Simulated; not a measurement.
# SiO2: substituted relatives, part 2 of 3

What happens to the structure of SiO2 under O → Te, Si → Sn? Each swap replaces an element on all its sites; cell and atoms are relaxed again.

DFT LDA, scalar-relativistic, plane waves, PAW. Earlier steps stand in the parts before.

## Step 5: Relaxing cell and atoms (SnTe2)

File input.yaml:

```yaml
crystal:
  lattice:
    - [11.8145436112, 0.0, 0.0]
    - [0.0, 6.0986024045, 3.380179069]
    - [0.0, -6.0986024045, 3.380179069]
  atoms:
    - { symbol: Sn, position: [0.9421797156, 0.6715280707, 0.3589336858] }
    - { symbol: Sn, position: [0.4421797156, 0.3589336858, 0.6715280707] }
    - { symbol: Sn, position: [0.5578202844, 0.6715280707, 0.3589336858] }
    - { symbol: Sn, position: [0.0578202844, 0.3589336858, 0.6715280707] }
    - { symbol: Te, position: [0.0, 0.79409024, 0.79409024] }
    - { symbol: Te, position: [0.5947503041, 0.0581080641, 0.3533922662] }
    - { symbol: Te, position: [0.25, 0.1716327999, 0.4102675366] }
    - { symbol: Te, position: [0.4052496959, 0.3533922662, 0.0581080641] }
    - { symbol: Te, position: [0.75, 0.4102675366, 0.1716327999] }
    - { symbol: Te, position: [0.0947503041, 0.3533922662, 0.0581080641] }
    - { symbol: Te, position: [0.5, 0.79409024, 0.79409024] }
    - { symbol: Te, position: [0.9052496959, 0.0581080641, 0.3533922662] }
basis:
  ecutwfc: 420
kpoints:
  mp_grid: { grid: [4, 6, 6] }
hamiltonian:
  xc: lda
scf:
  occupations: { method: gaussian, width: 0.02 }
output:
  forces: true
  stress: true
  eigenvalues: true
relax:
  adjacent_minimum: "off"
  f_tol: 0.01
  max_steps: 60
  cell: { stress_tol: 0.1 }
```

Run with:

```sh
dft run input.yaml --threads 2 --pin off --max-ram 5120MiB --backend cpu --events-out ev --progress --plain --runs-dir out
```

Output:

```text
Warning: RAYON_NUM_THREADS=2 ignored (pool sized by the plan → 2); use --threads N
Engine: dft, x86_64-unknown-linux-gnu
Pseudopotentials: kind: paw
Pseudopotential: Sn, paw, valence charge 14, recommended cutoff 420 eV (normal), Sn.paw
Pseudopotential: Te, paw, valence charge 16, recommended cutoff 420 eV (normal), Te.paw
Functional definition: SPW92
  exchange = slater_x
  correlation = pw_c
Crystal: 12 atoms, lattice volume = 487.099 Å³
Basis set: ecut = 420 eV, 9541 PW (Γ)
Bands: 111, of which v1, the nominal top of the filled ones, is band 92 counted from 1 (91 counted from 0)
Symmetry: 4 space group operations
Space group: Ama2 (ITA 40), of the structure as read, at distance tolerance 7.9e-5 Å
k-points: 39 of 144 (time reversal used)
Non-local potential: Sn, projectors of the file, l = 0: 2, l = 1: 2, l = 2: 2, l = 3: 2
Non-local potential: Te, projectors of the file, l = 0: 2, l = 1: 2, l = 2: 2, l = 3: 2
PAW form: soft (Blöchl's): semilocal exchange-correlation on the pseudo side does not see the compensation charge
PAW frozen core: Sn, regenerated for the run's functional, and the local potential with it (the file was generated under x = pbe(κ = 0.804, μ = 0.2195149727645171), c = pbe(β = 0.06672455060314922))
PAW frozen core: Te, regenerated for the run's functional, and the local potential with it (the file was generated under x = pbe(κ = 0.804, μ = 0.2195149727645171), c = pbe(β = 0.06672455060314922))
PAW one-centre angular grid: Sn, 590 points (default); XC on 64 Gauss nodes
PAW one-centre angular grid: Te, 590 points (default); XC on 64 Gauss nodes
Initial density: superposition of atomic densities (neutral atoms: chi_scale 0, normalization atom), corrected by the library's trained network
Initial wavefunctions: pseudopotential atomic-orbital guess
Functional: x = slater, c = lda
SCF iter   1: F=—  HF=-78135.271883 eV  |F-HF|=—  |Δ(HF+E_count)|=         —  Δρ=5.07e-3  dr2=8.16e-2  ethr=1.77e-3  ⟨swp⟩=6.2  Hψ=16887  notcnv=0  defer=189
preconditioner: auto → Resta (q_TF=auto, 2.320 Å⁻¹)  ε∞=3.7  [insulator: Δε(μ)=0.589 eV  Ē_g=8.245 eV  σ=0.020 eV  W_gap=1.00  n_scr=102 (ndim 8)  ℏωp=13.5 eV  f_vac=0.175  D(μ)=0.00/eV (n_scr^D=0)  ε∞_Penn≈3.7]
SCF iter   2: F=—  HF=-78135.247997 eV  |F-HF|=—  |Δ(HF+E_count)|=   2.39e-2  Δρ=2.32e-3  dr2=1.59e-2  ethr=4.44e-5  ⟨swp⟩=2.5  Hψ=7517  notcnv=0  defer=579
SCF iter   3: F=—  HF=-78135.244547 eV  |F-HF|=—  |Δ(HF+E_count)|=   3.45e-3  Δρ=4.30e-4  dr2=8.37e-4  ethr=8.65e-6  ⟨swp⟩=2.0  Hψ=5940  notcnv=0  defer=579
SCF iter   4: F=—  HF=-78135.244573 eV  |F-HF|=—  |Δ(HF+E_count)|=   2.52e-5  Δρ=7.66e-5  dr2=4.95e-5  ethr=4.55e-7  ⟨swp⟩=2.0  Hψ=4791  notcnv=0  defer=579
SCF iter   5: F=—  HF=-78135.244530 eV  |F-HF|=—  |Δ(HF+E_count)|=   4.26e-5  Δρ=3.02e-5  dr2=8.54e-6  ethr=2.69e-8  ⟨swp⟩=2.0  Hψ=6788  notcnv=0  defer=579
SCF iter   6: F=—  HF=-78135.244534 eV  |F-HF|=—  |Δ(HF+E_count)|=   3.82e-6  Δρ=8.67e-6  dr2=9.57e-7  ethr=4.64e-9  ⟨swp⟩=2.0  Hψ=4810  notcnv=0  defer=579
SCF iter   7: F=—  HF=-78135.244534 eV  |F-HF|=—  |Δ(HF+E_count)|=   5.64e-7  Δρ=3.03e-6  dr2=1.37e-7  ethr=5.20e-10  ⟨swp⟩=2.0  Hψ=4988  notcnv=0  defer=579
SCF iter   8: F=-78135.244534 eV  HF=-78135.244534 eV  |F-HF|=2.04e-10  |Δ(HF+E_count)|=   3.29e-8  Δρ=1.16e-6  dr2=1.95e-8  ethr=5.43e-11  ⟨swp⟩=12.5  Hψ=21817  notcnv=0
SCF 1 converged in 8 iterations: F = -78135.244534 eV  dr2 = 1.95e-8
relax step   1: F+E_penalty+E_count = -78135.24453438 eV  Δ(F+E_penalty+E_count) = +0.000e0 eV  max|allowed force component| = 4.441e-2 eV/Å  Δτ_max = 0.0000 Å  P = +0.012 GPa  Ω = 487.099 Å³  (8 SCF iters, dr2 threshold 1.00e-7 eV, accepted)
Crystal: 12 atoms, lattice volume = 484.381 Å³
Basis set: ecut = 420 eV, 9461 PW (Γ)
Initial density: handed on by an earlier stage of this run
Initial wavefunctions: those handed on with the density
iter 1 solved again at ethr=2.02e-6 eV; its pass at ethr=3.10e-3 eV (dr2=3.71e-3 eV) is discarded
SCF iter   1: F=—  HF=-78135.245562 eV  |F-HF|=—  |Δ(HF+E_count)|=         —  Δρ=9.77e-4  dr2=3.69e-3  ethr=2.02e-6  ⟨swp⟩=3.1  Hψ=22618  notcnv=0
preconditioner: auto → Resta (q_TF=auto, 2.322 Å⁻¹)  ε∞=3.7  [insulator: Δε(μ)=0.544 eV  Ē_g=8.241 eV  σ=0.020 eV  W_gap=1.00  n_scr=98 (ndim 8)  ℏωp=13.5 eV  f_vac=0.168  D(μ)=0.00/eV (n_scr^D=0)  ε∞_Penn≈3.7]
SCF iter   2: F=—  HF=-78135.244559 eV  |F-HF|=—  |Δ(HF+E_count)|=   1.00e-3  Δρ=4.52e-4  dr2=8.25e-4  ethr=2.01e-6  ⟨swp⟩=2.0  Hψ=6664  notcnv=0
SCF iter   3: F=—  HF=-78135.244378 eV  |F-HF|=—  |Δ(HF+E_count)|=   1.81e-4  Δρ=9.33e-5  dr2=5.17e-5  ethr=4.49e-7  ⟨swp⟩=2.1  Hψ=5731  notcnv=0
SCF iter   4: F=—  HF=-78135.244326 eV  |F-HF|=—  |Δ(HF+E_count)|=   5.26e-5  Δρ=2.43e-5  dr2=4.17e-6  ethr=2.81e-8  ⟨swp⟩=2.2  Hψ=6566  notcnv=0
SCF iter   5: F=—  HF=-78135.244326 eV  |F-HF|=—  |Δ(HF+E_count)|=   8.43e-7  Δρ=6.24e-6  dr2=4.96e-7  ethr=2.27e-9  ⟨swp⟩=2.9  Hψ=7719  notcnv=0
SCF iter   6: F=-78135.244326 eV  HF=-78135.244326 eV  |F-HF|=1.28e-8  |Δ(HF+E_count)|=   3.34e-8  Δρ=2.80e-6  dr2=5.35e-8  ethr=6.70e-11  ⟨swp⟩=7.3  Hψ=18189  notcnv=0
SCF 2 converged in 6 iterations: F = -78135.244326 eV  dr2 = 5.35e-8
relax step   2: F+E_penalty+E_count = -78135.24432643 eV  Δ(F+E_penalty+E_count) = +2.079e-4 eV  max|allowed force component| = 6.720e-2 eV/Å  Δτ_max = 0.0366 Å  P = -0.022 GPa  Ω = 484.381 Å³  energy of the carried Pulay correction = +5.115e-4 eV  (6 SCF iters, dr2 threshold 1.23e-7 eV, rejected (line search))
Crystal: 12 atoms, lattice volume = 485.902 Å³
Basis set: ecut = 420 eV, 9493 PW (Γ)
iter 1 solved again at ethr=7.34e-7 eV; its pass at ethr=3.10e-3 eV (dr2=1.35e-3 eV) is discarded
SCF iter   1: F=—  HF=-78135.247644 eV  |F-HF|=—  |Δ(HF+E_count)|=         —  Δρ=5.49e-4  dr2=1.22e-3  ethr=7.34e-7  ⟨swp⟩=3.7  Hψ=19632  notcnv=0
preconditioner: auto → Resta (q_TF=auto, 2.321 Å⁻¹)  ε∞=3.7  [insulator: Δε(μ)=0.591 eV  Ē_g=8.245 eV  σ=0.020 eV  W_gap=1.00  n_scr=98 (ndim 8)  ℏωp=13.5 eV  f_vac=0.171  D(μ)=0.00/eV (n_scr^D=0)  ε∞_Penn≈3.7]
SCF iter   2: F=—  HF=-78135.247321 eV  |F-HF|=—  |Δ(HF+E_count)|=   3.23e-4  Δρ=2.59e-4  dr2=2.66e-4  ethr=6.63e-7  ⟨swp⟩=2.0  Hψ=7667  notcnv=0
SCF iter   3: F=—  HF=-78135.247258 eV  |F-HF|=—  |Δ(HF+E_count)|=   6.25e-5  Δρ=5.47e-5  dr2=1.86e-5  ethr=1.44e-7  ⟨swp⟩=2.3  Hψ=6164  notcnv=0
SCF iter   4: F=—  HF=-78135.247257 eV  |F-HF|=—  |Δ(HF+E_count)|=   1.53e-6  Δρ=1.36e-5  dr2=1.43e-6  ethr=1.01e-8  ⟨swp⟩=2.1  Hψ=5755  notcnv=0
SCF iter   5: F=—  HF=-78135.247188 eV  |F-HF|=—  |Δ(HF+E_count)|=   6.84e-5  Δρ=4.49e-6  dr2=2.14e-7  ethr=7.80e-10  ⟨swp⟩=3.0  Hψ=7855  notcnv=0
SCF iter   6: F=—  HF=-78135.247188 eV  |F-HF|=—  |Δ(HF+E_count)|=   2.18e-9  Δρ=1.44e-6  dr2=1.61e-8  ethr=1.16e-10  ⟨swp⟩=2.1  Hψ=7747  notcnv=0
SCF iter   7: F=—  HF=-78135.247188 eV  |F-HF|=—  |Δ(HF+E_count)|=   1.10e-8  Δρ=3.69e-7  dr2=1.64e-9  ethr=8.76e-12  ⟨swp⟩=3.0  Hψ=7762  notcnv=0
SCF iter   8: F=-78135.247188 eV  HF=-78135.247188 eV  |F-HF|=1.46e-11  |Δ(HF+E_count)|=  7.13e-10  Δρ=1.67e-7  dr2=3.23e-10  ethr=1.00e-12  ⟨swp⟩=5.5  Hψ=15046  notcnv=0
SCF 3 converged in 8 iterations: F = -78135.247188 eV  dr2 = 3.23e-10
relax step   3: F+E_penalty+E_count = -78135.24718817 eV  Δ(F+E_penalty+E_count) = -2.654e-3 eV  max|allowed force component| = 4.159e-3 eV/Å  Δτ_max = 0.0159 Å  P = -0.008 GPa  Ω = 485.902 Å³  energy of the carried Pulay correction = +2.246e-4 eV  (8 SCF iters, accepted)
Initial wavefunctions: pseudopotential atomic-orbital guess (no wavefunctions were taken with the density)
iter 1 solved again at ethr=8.84e-8 eV; its pass at ethr=3.10e-3 eV (dr2=1.63e-4 eV) is discarded
SCF iter   1: F=—  HF=-78135.247024 eV  |F-HF|=—  |Δ(HF+E_count)|=         —  Δρ=3.26e-5  dr2=1.17e-7  ethr=8.84e-8  ⟨swp⟩=4.7  Hψ=30901  notcnv=0
preconditioner: auto → Resta (q_TF=auto, 2.321 Å⁻¹)  ε∞=3.7  [insulator: Δε(μ)=0.590 eV  Ē_g=8.244 eV  σ=0.020 eV  W_gap=1.00  n_scr=98 (ndim 8)  ℏωp=13.5 eV  f_vac=0.170  D(μ)=0.00/eV (n_scr^D=0)  ε∞_Penn≈3.7]
SCF iter   2: F=—  HF=-78135.246966 eV  |F-HF|=—  |Δ(HF+E_count)|=   5.90e-5  Δρ=1.64e-5  dr2=2.98e-8  ethr=6.34e-11  ⟨swp⟩=3.0  Hψ=8922  notcnv=0
SCF iter   3: F=-78135.246968 eV  HF=-78135.246968 eV  |F-HF|=2.94e-9  |Δ(HF+E_count)|=   2.88e-6  Δρ=5.97e-7  dr2=2.28e-10  ethr=1.00e-12  ⟨swp⟩=6.0  Hψ=19404  notcnv=0
SCF 4 converged in 3 iterations: F = -78135.246968 eV  dr2 = 2.28e-10
relax step   4: F+E_penalty+E_count = -78135.24696840 eV  Δ(F+E_penalty+E_count) = +2.198e-4 eV  max|allowed force component| = 4.153e-3 eV/Å  Δτ_max = 0.0000 Å  P = -0.008 GPa  Ω = 485.902 Å³  stress off target by 1.51e-2 GPa  SCF on the basis re-selected at this cell (its energy is not comparable with the rows above)  (3 SCF iters)
basis re-selected at this cell: Δ(F+E_penalty+E_count) = +2.198e-4 eV, ΔP = -0.000 GPa vs the last step (what re-selecting the basis moved, of the pressure what is left beyond the Pulay correction that the steps carried, after the strain that the cell walked since its last selection, with what the two solves' SCF thresholds leave and, on support functions, any second-order correction that the steps lacked; it is no measure of the basis error at this ecutwfc). This SCF's stress stands 1.51e-2 GPa from its target on what of the cell is left free (relax.cell.stress_tol is 1.00e-1 GPa) and its largest allowed force component is 4.15e-3 eV/Å (relax.f_tol is 1.00e-2 eV/Å): within both
SCF converged after 3 iterations
Free energy (F): -78135.246968 eV
Harris-Foulkes:  -78135.246968 eV  (|F-HF|=2.94e-9)
Internal energy: -78135.246968 eV  (E = F + TS)
E sigma→0 (E₀):  -78135.246968 eV
Fermi energy:    5.908438 eV
--- Per-component energies (eV) ---
  E_band       = -3062.029621
  E_kinetic    = 2205.445190
  E_local      = -18736.983464  (includes V_loc(G=0)·N_el)
  E_nonlocal   = -2546.704740
  E_hartree    = 10868.207622
  E_xc         = -2501.373327
  E_vxc        = -1226.690684  (∫ρ·V_xc dr)
  E_paw        = -52067.630785  (= ΣΔE_a)
  E_vpaw       = -4493.508497  (= ΣTr[D̂ρ^β])
  E_aug_tail   = -0.001607  (compensation charges beyond the density's cutoff)
  E_ewald      = -15363.334740
  E_core_change = 7.128883  (= ΣΔE_core)
  E_smearing   = -0.000000  (= −TS)
  E_closure    = 0.000000  (closes the sum)
  Σ components = -78135.246968   (vs F -78135.246968, Δ=0.00e0)
--- Forces (eV/Å), atoms counted from 1 ---
  atom   1  Sn    -0.00098010    -0.00306590     0.00242092
  atom   2  Sn    -0.00098010     0.00306590     0.00242092
  atom   3  Sn     0.00098010    -0.00306590     0.00242092
  atom   4  Sn     0.00098010     0.00306590     0.00242092
  atom   5  Te     0.00000000     0.00000000    -0.00184663
  atom   6  Te     0.00042147    -0.00127343    -0.00179078
  atom   7  Te    -0.00000000    -0.00415263     0.00058692
  atom   8  Te    -0.00042147     0.00127343    -0.00179078
  atom   9  Te    -0.00000000     0.00415263     0.00058692
  atom  10  Te     0.00042147     0.00127343    -0.00179078
  atom  11  Te     0.00000000     0.00000000    -0.00184663
  atom  12  Te    -0.00042147    -0.00127343    -0.00179078
  max |Σ_I F_I| component: 1.12e-6 eV/Å
--- Stress (GPa, compression-positive) ---
       -0.013576       0.000000       0.000000
        0.000000      -0.015105       0.000000
        0.000000       0.000000       0.004629
  P = ⅓ Tr σ = -0.0080 GPa (-0.080 kbar)
--- Band table (eV; the first three rows and the last of 39) ---
  k-point 0: bands = ["-30.9542", "-30.9542", "-30.9437", "-30.9437", "-30.9236", "-30.9232", "-30.9221", "-30.9218", "-30.9147", "-30.9146", "-30.9136", "-30.9135", "-30.7778", "-30.7778", "-30.7774", "-30.7774", "-30.7726", "-30.7720", "-30.7716", "-30.7709", "-30.7508", "-30.7508", "-30.7441", "-30.7440", "-30.7316", "-30.7310", "-30.7269", "-30.7265", "-30.7020", "-30.7015", "-30.7005", "-30.6999", "-30.6879", "-30.6878", "-30.6432", "-30.6432", "-30.5816", "-30.5816", "-30.5600", "-30.5600", "-16.0429", "-16.0401", "-16.0341", "-16.0335", "-16.0282", "-16.0246", "-16.0232", "-16.0211", "-16.0157", "-16.0105", "-16.0097", "-16.0033", "-15.9826", "-15.9815", "-15.9808", "-15.9807", "-15.9760", "-15.9745", "-15.9738", "-15.9731", "-6.7372", "-6.3750", "-5.5496", "-5.2205", "-5.0757", "-5.0041", "-4.7925", "-4.7429", "-2.2198", "-1.6102", "-0.8360", "-0.7179", "1.1600", "1.5064", "1.5945", "1.7288", "2.2189", "2.2593", "2.3278", "2.6030", "3.2515", "3.3780", "3.7053", "3.7526", "4.1656", "4.1920", "4.5395", "4.7292", "5.1369", "5.4494", "5.5723", "5.6085", "6.2668", "6.6376", "7.1150", "7.3880", "7.6152", "8.2745", "8.6771", "8.7045", "8.8036", "8.9049", "9.2571", "9.4570", "9.5342", "9.7845", "10.5517", "10.6433", "10.8742", "10.9432", "11.5100"]
  k-point 1: bands = ["-30.9542", "-30.9542", "-30.9438", "-30.9438", "-30.9236", "-30.9233", "-30.9221", "-30.9218", "-30.9147", "-30.9146", "-30.9135", "-30.9135", "-30.7778", "-30.7778", "-30.7774", "-30.7774", "-30.7726", "-30.7720", "-30.7715", "-30.7709", "-30.7508", "-30.7508", "-30.7441", "-30.7440", "-30.7316", "-30.7310", "-30.7269", "-30.7265", "-30.7021", "-30.7015", "-30.7005", "-30.6999", "-30.6879", "-30.6878", "-30.6432", "-30.6432", "-30.5816", "-30.5816", "-30.5600", "-30.5600", "-16.0426", "-16.0398", "-16.0346", "-16.0334", "-16.0276", "-16.0246", "-16.0233", "-16.0212", "-16.0167", "-16.0113", "-16.0094", "-16.0029", "-15.9824", "-15.9812", "-15.9807", "-15.9803", "-15.9762", "-15.9746", "-15.9742", "-15.9730", "-6.6596", "-6.2923", "-5.5870", "-5.2450", "-5.1382", "-5.0715", "-4.8942", "-4.7808", "-2.1479", "-1.5519", "-0.8996", "-0.7294", "1.3731", "1.5528", "1.7652", "1.8090", "2.1462", "2.2566", "2.5432", "2.5993", "3.2091", "3.3732", "3.6903", "3.7966", "3.9920", "4.3596", "4.4729", "4.6404", "5.0212", "5.2815", "5.3904", "5.6129", "6.5323", "6.6345", "6.9901", "7.3838", "7.8097", "8.3331", "8.5223", "8.5589", "8.8052", "9.0185", "9.0784", "9.4103", "9.4579", "9.9251", "10.2761", "10.4893", "10.7738", "10.9464", "11.3712"]
  k-point 2: bands = ["-30.9543", "-30.9542", "-30.9438", "-30.9438", "-30.9235", "-30.9233", "-30.9220", "-30.9218", "-30.9146", "-30.9146", "-30.9135", "-30.9135", "-30.7778", "-30.7778", "-30.7774", "-30.7774", "-30.7726", "-30.7720", "-30.7715", "-30.7709", "-30.7508", "-30.7508", "-30.7441", "-30.7440", "-30.7316", "-30.7309", "-30.7270", "-30.7264", "-30.7021", "-30.7015", "-30.7005", "-30.7000", "-30.6878", "-30.6878", "-30.6432", "-30.6432", "-30.5816", "-30.5816", "-30.5600", "-30.5600", "-16.0416", "-16.0391", "-16.0358", "-16.0336", "-16.0263", "-16.0242", "-16.0231", "-16.0215", "-16.0189", "-16.0128", "-16.0088", "-16.0022", "-15.9819", "-15.9806", "-15.9804", "-15.9797", "-15.9766", "-15.9749", "-15.9748", "-15.9730", "-6.4434", "-6.0574", "-5.7484", "-5.3097", "-5.2880", "-5.2369", "-5.0861", "-4.8387", "-1.9614", "-1.4128", "-1.0396", "-0.7345", "1.5457", "1.7553", "1.8786", "2.0912", "2.1892", "2.4589", "2.6917", "2.8719", "3.0850", "3.3100", "3.3669", "3.7823", "3.8788", "4.1920", "4.7569", "4.7767", "4.8645", "5.1311", "5.2378", "5.5565", "6.4742", "6.6477", "6.8619", "7.2910", "8.1221", "8.1502", "8.3298", "8.5744", "8.5904", "8.9060", "9.1051", "9.2192", "9.4141", "9.8103", "10.1558", "10.3047", "10.6902", "10.8980", "11.0916"]
  k-point 38: bands = ["-30.9542", "-30.9542", "-30.9438", "-30.9438", "-30.9234", "-30.9234", "-30.9219", "-30.9219", "-30.9146", "-30.9146", "-30.9135", "-30.9135", "-30.7778", "-30.7778", "-30.7774", "-30.7774", "-30.7724", "-30.7724", "-30.7712", "-30.7712", "-30.7508", "-30.7508", "-30.7440", "-30.7440", "-30.7313", "-30.7313", "-30.7267", "-30.7267", "-30.7018", "-30.7018", "-30.7002", "-30.7002", "-30.6878", "-30.6878", "-30.6432", "-30.6432", "-30.5816", "-30.5816", "-30.5600", "-30.5600", "-16.0391", "-16.0391", "-16.0353", "-16.0353", "-16.0314", "-16.0314", "-16.0201", "-16.0201", "-16.0139", "-16.0139", "-16.0032", "-16.0032", "-15.9818", "-15.9818", "-15.9805", "-15.9805", "-15.9761", "-15.9761", "-15.9733", "-15.9733", "-6.0228", "-6.0228", "-5.8661", "-5.8661", "-5.1454", "-5.1454", "-5.0534", "-5.0534", "-1.8731", "-1.8731", "-0.7493", "-0.7493", "2.0116", "2.0116", "2.3408", "2.3408", "2.7632", "2.7632", "2.9147", "2.9147", "3.3203", "3.3203", "3.5870", "3.5870", "3.7453", "3.7453", "4.3113", "4.3113", "4.6659", "4.6659", "4.9894", "4.9894", "6.2088", "6.2088", "6.8311", "6.8311", "7.8133", "7.8133", "8.6204", "8.6204", "8.9061", "8.9061", "9.1667", "9.1667", "9.7513", "9.7513", "10.2004", "10.2004", "10.9335", "10.9335", "11.1400"]
--- Relaxed structure (3 steps of the walk, 2 accepted, 1 SCFs on fresh bases) ---
  F+E_penalty+E_count = -78135.24696840 eV   max|allowed force component| = 4.153e-3 eV/Å   (the final SCF, on the basis selected at the relaxed cell)
  cell:  # Å, volume = 485.9024 Å³
    - [11.770024385982438, 0.0, 0.0]
    - [0.0, 6.096905758575838, 3.385573190609686]
    - [0.0, -6.096905758575838, 3.385573190609686]
  atoms:
    - { symbol: Sn, position: [0.9423759736216765, 0.6717422125767044, 0.3590065278090192] }
    - { symbol: Sn, position: [0.44237597362167635, 0.3590065278090192, 0.6717422125767044] }
    - { symbol: Sn, position: [0.5576240263783236, 0.6717422125767044, 0.3590065278090192] }
    - { symbol: Sn, position: [0.05762402637832368, 0.3590065278090192, 0.6717422125767044] }
    - { symbol: Te, position: [-1.2235791277429714e-20, 0.7936992836979209, 0.7936992836979209] }
    - { symbol: Te, position: [0.5960307250712553, 0.0585128488209965, 0.3541920733350956] }
    - { symbol: Te, position: [0.25, 0.16998688964689734, 0.4097122079736297] }
    - { symbol: Te, position: [0.4039692749287446, 0.3541920733350956, 0.0585128488209965] }
    - { symbol: Te, position: [0.7499999999999999, 0.4097122079736297, 0.16998688964689734] }
    - { symbol: Te, position: [0.09603072507125535, 0.3541920733350956, 0.0585128488209965] }
    - { symbol: Te, position: [0.5, 0.7936992836979209, 0.7936992836979209] }
    - { symbol: Te, position: [0.9039692749287447, 0.0585128488209965, 0.3541920733350956] }
```

Run time: 3.6 min. Hardware: 2 threads of Intel Xeon 6975P-C (Granite Rapids), shared host; peak memory 1.9 GiB.

Step by step:

| step | E - E(step 1) (eV/cell) | largest force component (eV/Å) | pressure (GPa) | volume (Å³) |
| --- | --- | --- | --- | --- |
| 1 | 0.0000 | 0.0444 | 0.01 | 487.10 |
| 2 | 0.0002 | 0.0672 | -0.02 | 484.38 |
| 3 | -0.0027 | 0.0042 | -0.01 | 485.90 |
| 4 | -0.0024 | 0.0042 | -0.01 | 485.90 |

Step 1 is the start. Step 4 repeats the geometry before it on a plane-wave basis chosen anew for that cell, so its energy need not be comparable with the rows above. Step 2 was tried and not accepted.

Lengths and angles in the start's conventional setting:

|  | before | after | change |
| --- | --- | --- | --- |
| a (Å) | 11.815 | 11.770 | -0.4 % |
| b (Å) | 12.197 | 12.194 | 0.0 % |
| c (Å) | 6.760 | 6.771 | +0.2 % |
| volume (Å³/atom) | 40.59 | 40.49 | -0.2 % |
| shortest distance (Å) | 2.751 | 2.753 | +0.1 % |
| space group (0.01 Å) | Ama2 | Ama2 | same |

The run keeps the 4 symmetry operations of the start, so it could not have lowered the symmetry.

[end of part 2 of 3]
